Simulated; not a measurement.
# BGe+ (triplet): inputs that go wrong

3 inputs are run for BGe+ (triplet) as typed; the log has to tell whether the result can be used and what must change.

Program: an electronic-structure code, Gaussian basis. Level of theory: the settings change from run to run. These are calculated values, not measurements.

8 further runs of the same task are left out: 2 that didn't finish, 6 set aside as unsound or not needed.

## 1. The system

The geometry is a PBE0/def2-TZVP stationary point (not a proven minimum) of the parent state, kept for this charge and spin. No spin-orbit coupling is included. 

2 atoms, charge 1, spin multiplicity 3.

Atoms are counted from 1 here; the program's logs count them from 0.

No contacts short enough for the rule that draws bonds.

## 2. Input 1

in.yaml

```yaml
crystal:
  periodic: [false, false, false]
  atoms:
    - {symbol: Ge, position_ang: [0.000000, 0.000000, 0.000000]}
    - {symbol: B, position_ang: [0.000000, 0.000000, 2.564000]}
basis:
  gaussian: {orbitals: cc-pVDZ}
total_charge: 1
magnetization: {spin_polarized: false, initial_magnetization: 2}
correlation: {method: fic_mrcisd_q, electrons: outside_noble_gas, active_space: {window: {electrons: 4, orbitals: 4}, places: [1, 2]}}
scf: {lower_state_search: full}
```

Command:

```console
$ dft run in.yaml --threads 1 --pin off --events-out ev --progress --plain --max-ram 2393MiB
```

Log:

```text
Error: invalid value for `correlation.active_space`: name one of window, places and ras
```

Run time: 0.03 s. Hardware: 1 thread of Arm Neoverse V1, shared host.

Diagnosis: The run was refused. The active space is defined twice. Fix: keep one definition.

## 3. Input 2

in.yaml

```yaml
crystal:
  periodic: [false, false, false]
  atoms:
    - {symbol: Ge, position_ang: [0.000000, 0.000000, 0.000000]}
    - {symbol: B, position_ang: [0.000000, 0.000000, 2.564000]}
basis:
  gaussian: {orbitals: cc-pVDZ}
total_charge: 1
magnetization: {spin_polarized: false, initial_magnetization: 2}
correlation: {method: fic_mrcisd_q, electrons: outside_noble_gas, active_space: {window: {electrons: 4, orbitals: 4}, places: [1, 2]}}
```

Launched as before.

Log:

```text
Error: invalid value for `correlation.active_space`: name one of window, places and ras
```

It took 0.03 s on 1 thread of Arm Neoverse V1, shared host.

**Diagnosis.** The run was refused. The active space is defined twice. Cure: keep one definition.

## 4. Input 3

in.yaml

```yaml
crystal:
  periodic: [false, false, false]
  atoms:
    - {symbol: Ge, position_ang: [0.050000, 0.000000, 2.564000]}
    - {symbol: B, position_ang: [0.000000, 0.000000, 2.564000]}
basis:
  gaussian: {orbitals: cc-pVDZ, point_charges: [{charge: 1.00, position_ang: [3.817, 0.041, -0.158]}]}
total_charge: 1
magnetization: {spin_polarized: false, initial_magnetization: 2}
correlation: {active_space: {ras: {orbitals: [2, 2, 22], electrons: 6, max_holes: 3, max_particles: 3}, fixed_orbitals: true}}
output: {forces: true}
```

Launched as before.

Log, cut to the lines that bear on the results:

```text
Functional definition: HF
  name "HF"
  cite "Fock, Z. Phys. 61, 126 (1930) doi:10.1007/BF01340294"
  parent pbe
[...]
458 factors; integrals over basis functions are off by at most 5.6e-6 eV
[...]
a density is far from that of the atoms, so the factors are made again for it
490 factors; integrals over basis functions are off by at most 5.4e-6 eV
[...]
mean field -25437.64934142 eV, -934.8163710391 hartree, gradient 2.1e-6 eV, S^2 2.000000; 9 other end points of the search recorded, 0 dependent functions left out
reference -25437.64934142 eV, -934.8163710391 hartree; 19, 17 occupied and 22, 24 virtual orbitals, 490 factors
state -25439.52356492 eV, -934.8852474822 hartree
[...]
Total energy: -25439.52356492 eV, -934.8852474822 hartree
Atom 0 at     0.050000     0.000000     2.564000 Å, force 837856.993423    -0.069501     4.614166 eV/Å
Atom 1 at     0.000000     0.000000     2.564000 Å, force -837857.429920     0.063902    -4.242447 eV/Å
Dipole moment:    -0.028929    -0.006685     0.443822 e Å
```

Wall time 7.5 s (1 thread of Arm Neoverse V1, shared host).

What is wrong: The run converged, which proves nothing about the input. One atom lies on top of another. The shortest distance is 0.05 Å, against 2.56 Å in the geometry of step 1. Its energy belongs to another geometry. To mend it, restore its position.

## 5. Summary

```tsv
input	level	ended	cause	time
1	MRCISD+Q(4,4)/cc-pVDZ	refused	the active space is defined twice	0.03 s
2	MRCISD+Q(4,4)/cc-pVDZ	refused	the active space is defined twice	0.03 s
3	CISDT/cc-pVDZ	converged	one atom lies on top of another	7.5 s
```

2 refused, 1 converged. The input that converges on a wrong geometry or spin is the dangerous one: no error points at it, so geometry and ⟨S²⟩ have to be checked.
